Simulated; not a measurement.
# TiO2: convergence and cost

This session on TiO2 sets out to test the k-point mesh.

Program: an electronic-structure code. Level of theory: DFT LDA, scalar-relativistic, plane waves, PAW. These are calculated values, not measurements.

1 further run of the same task is left out (set aside as unsound or not needed). Runs told in other sessions of the task aren't counted.

## (1) Starting point

It takes space group C2/c (No. 15, monoclinic). Conventional cell: a = 5.412 Å, b = 5.413 Å, c = 5.472 Å, α = 90.00°, β = 118.77°, γ = 90.00°. Ti (site symmetry 2) has 6 O at 1.93 to 2.00 Å in its first shell of neighbours. Around O (site symmetry 1) lie 3 Ti at 1.93 to 2.00 Å.

Cell or atoms stand a little off a more symmetric structure (I4_1/amd at a tolerance of 0.3 Å), so results at this geometry aren't those of that ideal crystal.

Structure file:

```xyz
6
Lattice="2.7060 -2.7067 0.0000 2.7060 2.7067 0.0000 -2.6335 0.0000 4.7966" Properties=species:S:1:pos:R:3 pbc="T T T"
Ti    2.0477    1.9807    1.1992
Ti    0.7309   -1.9807    3.5975
O    -0.6205   -0.6563    3.2001
O     3.3990    0.6563    1.5966
O     2.0823   -0.6563    3.9949
O     0.6963    0.6563    0.8018
```

Source of the structure: the Materials Project (structure only). It is taken as it stands there.

## (2) The base run, which the others are set against

input.yaml reads:

```yaml
crystal:
  lattice:
    - [2.706034, -2.706655, 0.0]
    - [2.706034, 2.706655, 0.0]
    - [-2.633531, 0.0, 4.796637]
  atoms:
    - { symbol: Ti, position: [0.13411, 0.86589, 0.25] }
    - { symbol: Ti, position: [0.86589, 0.13411, 0.75] }
    - { symbol: O, position: [0.331221, 0.088755, 0.667149] }
    - { symbol: O, position: [0.668779, 0.911245, 0.332851] }
    - { symbol: O, position: [0.911245, 0.668779, 0.832851] }
    - { symbol: O, position: [0.088755, 0.331221, 0.167149] }
basis:
  ecutwfc: 420
kpoints:
  mp_grid: { grid: [8, 8, 6] }
hamiltonian:
  xc: lda
scf:
  occupations: { method: gaussian, width: 0.02 }
output:
  forces: true
  stress: true
  eigenvalues: true
  populations: true
  write_density: true
  write_potential: true
  elf: true
  volumetric_format: npy
```

It was run beforehand and gave: -1188.3797 eV/atom at zero smearing, pressure -12.95 GPa, largest force 0.346 eV/Å, gap on the mesh 1.97 eV, in 7 SCF cycles and 12 s.

## (3) K-point mesh: 1×1×1

input.yaml reads:

```yaml
crystal:
  lattice:
    - [2.706034, -2.706655, 0.0]
    - [2.706034, 2.706655, 0.0]
    - [-2.633531, 0.0, 4.796637]
  atoms:
    - { symbol: Ti, position: [0.13411, 0.86589, 0.25] }
    - { symbol: Ti, position: [0.86589, 0.13411, 0.75] }
    - { symbol: O, position: [0.331221, 0.088755, 0.667149] }
    - { symbol: O, position: [0.668779, 0.911245, 0.332851] }
    - { symbol: O, position: [0.911245, 0.668779, 0.832851] }
    - { symbol: O, position: [0.088755, 0.331221, 0.167149] }
basis:
  ecutwfc: 420
kpoints:
  mp_grid: { grid: [1, 1, 1] }
hamiltonian:
  xc: lda
scf:
  occupations: { method: gaussian, width: 0.02 }
output:
  forces: true
  stress: true
  eigenvalues: true
```

Launch:

```sh
$ dft run input.yaml --threads 1 --pin off --max-ram 2560MiB --backend cpu --events-out ev --progress --plain --runs-dir out
```

## (4) K-point mesh: 2×2×2

Edit input.yaml of step 3 so:

```diff
@@ -15,3 +15,3 @@
 kpoints:
-  mp_grid: { grid: [1, 1, 1] }
+  mp_grid: { grid: [2, 2, 2] }
 hamiltonian:
```

## (5) K-point mesh set to 4×4×2

Edit input.yaml of step 4 so:

```diff
@@ -15,3 +15,3 @@
 kpoints:
-  mp_grid: { grid: [2, 2, 2] }
+  mp_grid: { grid: [4, 4, 2] }
 hamiltonian:
```

## (6) K-point mesh: 4×4×4

Edit input.yaml of step 5 so:

```diff
@@ -15,3 +15,3 @@
 kpoints:
-  mp_grid: { grid: [4, 4, 2] }
+  mp_grid: { grid: [4, 4, 4] }
 hamiltonian:
```

## (7) K-point mesh set to 6×6×4

Edit input.yaml of step 6 so:

```diff
@@ -15,3 +15,3 @@
 kpoints:
-  mp_grid: { grid: [4, 4, 4] }
+  mp_grid: { grid: [6, 6, 4] }
 hamiltonian:
```

## (8) K-point mesh set to 6×6×6

Edit input.yaml of step 7 so:

```diff
@@ -15,3 +15,3 @@
 kpoints:
-  mp_grid: { grid: [6, 6, 4] }
+  mp_grid: { grid: [6, 6, 6] }
 hamiltonian:
```

## (9) K-point mesh set to 10×10×8

Edit input.yaml of step 8 so:

```diff
@@ -15,3 +15,3 @@
 kpoints:
-  mp_grid: { grid: [6, 6, 6] }
+  mp_grid: { grid: [10, 10, 8] }
 hamiltonian:
```

## (10) K-point mesh set to 12×12×8

Edit input.yaml of step 9 so:

```diff
@@ -15,3 +15,3 @@
 kpoints:
-  mp_grid: { grid: [10, 10, 8] }
+  mp_grid: { grid: [12, 12, 8] }
 hamiltonian:
```

(Steps that only read results are left out.)

What results come out of these runs, taken together?

The runs gave:

```
                                              quantity         value
k-point mesh: within 10 and 1 meV/atom of 12×12×8 from  4×4×2; 4×4×4
```

**Reading.** For the k-point mesh, the energy stays within 1 meV/atom of the reference from 4×4×4 on, at about 0.093 of the reference's time. The reference is only the best run made, not a proven limit. A mesh shows the true gap only if it holds both band edges, so the gap need not fall steadily as the mesh grows. The error changes sign along the series, since a k mesh isn't variational. Forces stay within 0.01 eV/Å of the reference from 4×4×4 on. The listed cell is far from this method's equilibrium (-12.9 GPa, forces up to 0.35 eV/Å), so its values are not those of the relaxed crystal.

Run times: 9 of the runs behind this (LDA single point; inputs of 6 atoms) took 0.47 to 25 s of wall time each (median 2.8 s), on one thread of Intel Xeon at 2.5 GHz (Skylake/Cascade Lake) or virtual AMD Turin (Zen 5). The hosts were shared with other jobs. The program was a development build.
